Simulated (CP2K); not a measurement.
**A workflow on C8H6 (phenylacetylene)**

Wanted: a structure relaxation (MNDO), then the harmonic vibrations of C8H6 (phenylacetylene). 

The results are computed with CP2K 2026.2.

3 further runs of the same task are left out: 2 that didn't finish, 1 set aside as unsound or not needed.

**The experiment to reproduce.**

From NIST CCCBDB, for the gas: dipole moment 0.66 D.

The runs below are set against these values where they give the same quantity.

## (1) The system as given

C8H6 has 14 atoms, charge 0, and is taken as a singlet. SMILES: `C#Cc1ccccc1`. Geometry: relaxed at GFN2-xTB. The run starts from this shape.

Bond lengths: C1–C2 1.200 Å, C2–C3 1.416 Å, C3–C4 1.395 Å, C4–C5 1.382 Å, C5–C6 1.386 Å, C6–C7 1.386 Å, C3–C8 1.395 Å, C7–C8 1.382 Å, C1–H9 1.049 Å, C4–H10 1.080 Å, C5–H11 1.081 Å, C6–H12 1.080 Å, C7–H13 1.080 Å, C8–H14 1.080 Å. Some angles: C1–C2–C3 179.3°, C2–C3–C4 120.3°, C2–C3–C8 120.1°, C4–C3–C8 119.7°, C3–C4–C5 119.9°, C4–C5–C6 120.3°, C5–C6–C7 120.0°, C6–C7–C8 120.2°, C3–C8–C7 120.0°, C2–C1–H9 179.8°.

## (2) A structure relaxation at MNDO (run 1)

molecule.xyz reads:

```xyz
14

C      1.318520    -0.521340     3.018470
C      0.840230    -0.322870     1.935430
C      0.280490    -0.104500     0.652740
C      0.563680     1.068040    -0.047190
C      0.018510     1.271070    -1.300350
C     -0.809950     0.314510    -1.865010
C     -1.095680    -0.850790    -1.171280
C     -0.555450    -1.063930     0.082350
H      1.736710    -0.690490     3.965340
H      1.210310     1.809690     0.399150
H      0.240320     2.179930    -1.841010
H     -1.232950     0.477090    -2.845460
H     -1.742040    -1.596000    -1.611730
H     -0.772690    -1.970410     0.628540
```

calc.inp reads:

```
&GLOBAL
  PROJECT calc
  RUN_TYPE GEO_OPT
  PRINT_LEVEL LOW
&END
&FORCE_EVAL
  METHOD QS
  &DFT
    &QS
      METHOD MNDO
      EPS_DEFAULT 1.0E-10
      &SE
        &COULOMB
          CUTOFF [angstrom] 50
          RC_RANGE [angstrom] 0
        &END
        &EXCHANGE
          CUTOFF [angstrom] 50
          RC_RANGE [angstrom] 0
        &END
      &END
    &END
    &POISSON
      PERIODIC NONE
      POISSON_SOLVER ANALYTIC
    &END
    &SCF
      SCF_GUESS ATOMIC
      EPS_SCF 1.0E-07
      MAX_SCF 100
      ADDED_MOS 4
      &DIAGONALIZATION
        ALGORITHM STANDARD
      &END
      &MIXING
        METHOD DIRECT_P_MIXING
        ALPHA 0.4
      &END
    &END
    &PRINT
      &MOMENTS
        PERIODIC F
        REFERENCE COM
        MAX_MOMENT 1
      &END
      &MULLIKEN OFF
      &END
      &HIRSHFELD OFF
      &END
    &END
  &END
  &SUBSYS
    &CELL
      ABC 11.5 12.2 14.8
      PERIODIC NONE
    &END
    &TOPOLOGY
      COORD_FILE_NAME molecule.xyz
      COORD_FILE_FORMAT XYZ
      &CENTER_COORDINATES
      &END
    &END
  &END
&END
&MOTION
  &GEO_OPT
    OPTIMIZER BFGS
    MAX_ITER 100
    MAX_FORCE 1.0E-04
    RMS_FORCE 6.7E-05
  &END
  &PRINT
    &TRAJECTORY
      &EACH
        GEO_OPT 1
      &END
    &END
    &FORCES ON
      &EACH
        GEO_OPT 1
      &END
    &END
    &RESTART OFF
    &END
    &RESTART_HISTORY OFF
    &END
  &END
&END
```

Started as:

```sh
OMP_NUM_THREADS=1 cp2k.psmp calc.inp > calc.out
```

Standard output:

```text
CP2K| version string:                                       CP2K version 2026.2
[...]
 GLOBAL| Method name                                                        CP2K
[...]
 GLOBAL| Run type                                                        GEO_OPT
[...]
                             - Atoms:                                         14
[...]
                             - Spherical basis functions:                     38
[...]
 Number of electrons:                                                         38
[...]
     1 P_Mix/Diag. 0.40E+00    0.0     0.93570419       -27.6301878998 -2.76E+01
[...]
  *** SCF run converged in    20 steps ***
[...]
 ENERGY| Total FORCE_EVAL ( QS ) energy [hartree]            -40.606243217731034
[...]
 OPT| Step number                                                              0
[...]
 OPT| Total energy [hartree]                                      -40.6062432177
[...]
 OPT| Step number                                                              6
[...]
 OPT| Total energy [hartree]                                      -40.6109718666
[...]
 OPT| Step number                                                              7
[...]
 OPT| Total energy [hartree]                                      -40.6109727005
[...]
 ***                    GEOMETRY OPTIMIZATION COMPLETED                      ***
[...]
    10 DIIS/Diag.  0.20E-07    0.0     0.00000003       -40.6109727005  5.68E-14
  *** SCF run converged in    10 steps ***
  Core-core repulsion energy [eV]:                           3477.86660430014717
  Core Hamiltonian energy [eV]:                             -1694.87665650320105
  Two-electron integral energy [eV]:                        -5776.14142947608616
  Electronic energy [eV]:                                   -4582.94737124124458
  Total energy [eV]:                                        -1105.08076694109695
  Atomic reference energy [eV]:                              1108.28257177114051
  Heat of formation [kcal/mol]:                                73.83537928158836
[...]
 SE_DIPOLE| Moment [Debye]         -0.00102062       0.00521236       0.00652559
 SE_DIPOLE| Derivative [a.u.]       0.00000000       0.00000000       0.00000000
 ENERGY| Total FORCE_EVAL ( QS ) energy [hartree]            -40.610972700487608
[...]
```

Wall time 0.77 s (1 thread of Arm Neoverse N1, shared host); peak memory 0.14 GiB.

The path in brief:

| step | energy from the first frame kept (eV) | largest force (eV/Å) |
| --- | --- | --- |
| 1 | 0.0000 | 0.1507 |
| 2 | -0.0021 | 0.0805 |
| 3 | -0.0024 | 0.0909 |
| 4 | -0.0026 | 0.0512 |
| 5 | -0.0028 | 0.0201 |
| 6 | -0.0028 | 0.0167 |
| 7 | -0.0028 | 0.0057 |
| 8 | -0.0028 | 0.0057 |

After the run. Bond lengths: C1–C2 1.198 Å, C2–C3 1.422 Å, C3–C4 1.418 Å, C4–C5 1.405 Å, C5–C6 1.406 Å, C6–C7 1.406 Å, C3–C8 1.418 Å, C7–C8 1.405 Å, C1–H9 1.051 Å, C4–H10 1.091 Å, C5–H11 1.091 Å, C6–H12 1.090 Å, C7–H13 1.091 Å, C8–H14 1.091 Å. Some angles: C1–C2–C3 179.8°, C2–C3–C4 120.8°, C2–C3–C8 120.6°, C4–C3–C8 118.6°, C3–C4–C5 120.6°, C4–C5–C6 120.3°, C5–C6–C7 119.8°, C6–C7–C8 120.2°, C3–C8–C7 120.6°, C2–C1–H9 179.9°.

## (3) The harmonic vibrations at MNDO (run 2)

molecule.xyz reads:

```xyz
14

C      7.084918     5.471551     9.889518
C      6.609237     5.663131     8.806577
C      6.045933     5.884614     7.520186
C      6.325925     7.073115     6.799279
C      5.772281     7.283074     5.525132
C      4.931201     6.314683     4.949702
C      4.643256     5.133027     5.654822
C      5.193926     4.917258     6.929045
H      7.502166     5.302665    10.838743
H      6.976208     7.834847     7.231589
H      5.997073     8.201072     4.981028
H      4.504116     6.479155     3.960162
H      3.990572     4.380000     5.211876
H      4.960507     3.995167     7.463167
```

cp2k_ase.py reads:

```python
import numpy as np
from ase.io import read
from ase.calculators.cp2k import CP2K
from ase.vibrations import Vibrations
from ase.thermochemistry import IdealGasThermo

atoms = read("molecule.xyz")
atoms.set_cell([11.5, 12.2, 14.9])
atoms.center()
cp2k_input = """
&FORCE_EVAL
 METHOD Quickstep
 &DFT
  &QS
   METHOD MNDO
   EPS_DEFAULT 1.0E-10
   &SE
    &COULOMB
     CUTOFF [angstrom] 50
     RC_RANGE [angstrom] 0
    &END COULOMB
    &EXCHANGE
     CUTOFF [angstrom] 50
     RC_RANGE [angstrom] 0
    &END EXCHANGE
   &END SE
  &END QS
  &POISSON
   PERIODIC NONE
   POISSON_SOLVER ANALYTIC
  &END POISSON
  &SCF
   SCF_GUESS ATOMIC
   EPS_SCF 1.0E-08
   MAX_SCF 100
   ADDED_MOS 4
   &DIAGONALIZATION
    ALGORITHM STANDARD
   &END DIAGONALIZATION
   &MIXING
    METHOD DIRECT_P_MIXING
    ALPHA 0.4
   &END MIXING
  &END SCF
  &PRINT
   &MOMENTS
    PERIODIC F
    REFERENCE COM
    MAX_MOMENT 1
   &END MOMENTS
   &MULLIKEN OFF
   &END MULLIKEN
   &HIRSHFELD OFF
   &END HIRSHFELD
  &END PRINT
 &END DFT
 &SUBSYS
 &END SUBSYS
&END FORCE_EVAL
"""
calc = CP2K(command="cp2k.psmp -s", label="qs", inp=cp2k_input, basis_set=None, basis_set_file=None, potential_file=None, pseudo_potential=None, xc=None, cutoff=None, max_scf=None, charge=None, uks=False,
            force_eval_method=None, print_level="LOW", poisson_solver=None, stress_tensor=False)
atoms.calc = calc
energy = atoms.get_potential_energy()
print(f"energy {energy:.6f} eV")
vib = Vibrations(atoms, delta=0.005)
vib.run()
vib.summary()
modes = vib.get_energies()[-36:]
thermo = IdealGasThermo(vib_energies=modes, potentialenergy=energy, atoms=atoms, geometry="nonlinear", symmetrynumber=2, spin=0, ignore_imag_modes=True)
thermo.get_gibbs_energy(temperature=298.15, pressure=101325.0)
```

Started as:

```sh
OMP_NUM_THREADS=1 python cp2k_ase.py
```

Standard output:

```text
energy -1105.080767 eV
---------------------
  #    meV     cm^-1
---------------------
  0    1.0i      7.8i
  1    0.4i      3.3i
  2    0.0i      0.1i
  3    0.0i      0.0i
  4    0.0       0.0
  5    0.2       1.8
  6   17.3     139.9
  7   23.0     185.1
  8   45.1     364.2
  9   45.3     365.0
 10   60.4     487.3
 11   66.6     537.0
 12   72.8     587.5
 13   77.5     625.0
 14   84.4     680.4
 15  102.5     826.8
 16  103.6     835.6
 17  111.8     902.0
 18  112.6     907.8
 19  113.3     913.8
 20  123.5     996.1
 21  128.5    1036.1
 22  128.7    1038.2
 23  132.2    1066.4
 24  143.7    1159.1
 25  144.8    1168.1
 26  148.3    1196.4
 27  156.9    1265.5
 28  157.9    1273.2
 29  168.9    1362.6
 30  169.6    1368.3
 31  189.4    1527.7
 32  197.8    1595.7
 33  210.6    1698.6
 34  214.6    1731.3
 35  289.6    2335.7
 36  421.7    3401.6
 37  421.9    3403.0
 38  422.6    3408.4
 39  423.1    3412.5
 40  424.0    3420.1
 41  456.5    3681.5
---------------------
Zero-point energy: 3.156 eV
Enthalpy components at T = 298.15 K:
===============================
Enthalpy components at T = 298.15 K:
===============================
E_pot              -1105.081 eV
E_ZPE                  3.156 eV
Cv_trans (0->T)        0.039 eV
Cv_rot (0->T)          0.039 eV
Cv_vib (0->T)          0.091 eV
-------------------------------
U                  -1101.757 eV
===============================
(C_v -> C_p)           0.026 eV
-------------------------------
H                  -1101.732 eV
===============================

Entropy components at T = 298.15 K and P = 101325.0 Pa:
=================================================
{"":15s}{"S":13s}     {"T*S:13s}
S_trans (1 bar)    0.0017262 eV/K        0.515 eV
S_rot              0.0011479 eV/K        0.342 eV
S_elec             0.0000000 eV/K        0.000 eV
S_vib              0.0004826 eV/K        0.144 eV
S (1 bar -> P)    -0.0000011 eV/K       -0.000 eV
-------------------------------------------------
S                  0.0033556 eV/K        1.000 eV
=================================================

Free energy components at T = 298.15 K and P = 101325.0 Pa:
=======================
    H      -1101.732 eV
 -T*S         -1.000 eV
-----------------------
    G      -1102.732 eV
=======================
```

qs.out, cut to the lines that bear on the results:

```text
CP2K| version string:                                       CP2K version 2026.2
[...]
 GLOBAL| Method name                                                        CP2K
[...]
 GLOBAL| Run type                                                   ENERGY_FORCE
[...]
 *** WARNING in qs_kind_types.F:2264 :: Information provided in the input ***
 *** file regarding BASIS for KIND <C> will be ignored!                   ***
 *** WARNING in qs_kind_types.F:2264 :: Information provided in the input ***
 *** file regarding BASIS for KIND <H> will be ignored!                   ***
[...]
    22 DIIS/Diag.  0.87E-08    0.0     0.00000002       -40.6109143583 -1.28E-13
[...]
  *** SCF run converged in    25 steps ***
  Core-core repulsion energy [eV]:                           3477.16421314545050
  Core Hamiltonian energy [eV]:                             -1694.80078223255396
  Two-electron integral energy [eV]:                        -5774.88522056409238
  Electronic energy [eV]:                                   -4582.24339251459969
  Total energy [eV]:                                        -1105.07917936914941
  Atomic reference energy [eV]:                              1108.28257177114051
  Heat of formation [kcal/mol]:                                73.87198956332291
[...]
 SE_DIPOLE| Moment [Debye]         -0.00010270       0.00485841       0.01251884
 SE_DIPOLE| Derivative [a.u.]       0.00000000       0.00000000       0.00000000
 ENERGY| Total FORCE_EVAL ( QS ) energy [hartree]            -40.610914358289676
[...]
 Number of electrons:                                                         38
[...]
     3 DIIS/Diag.  0.98E-03    0.0     0.
```

Run time: 8.4 s. Hardware: 1 thread of Arm Neoverse N1, shared host; peak memory 0.14 GiB.

## (4) Results

```
                                                              quantity             value
                                  run 1, MNDO: total energy at the end      -40.61097 Eh
                                            run 1, MNDO: dipole moment            0.01 D
                                        run 1, MNDO: heat of formation     73.8 kcal/mol
                               run 2, MNDO: lowest harmonic wavenumber          140 cm⁻¹
                              run 2, MNDO: highest harmonic wavenumber         3682 cm⁻¹
                                        run 2, MNDO: zero-point energy      304.5 kJ/mol
run 2, MNDO: ideal-gas entropy at 298.15 K (symmetry number 2 as used)  77.4 cal/(mol K)
```

In words: The optimisation (run 1, MNDO) took 7 steps. The measured dipole moment is 0.66 D (NIST CCCBDB); the computed value is 0.65 D (99 %) too low. All 36 modes (run 2, MNDO) are real, so the shape is a minimum at this level.
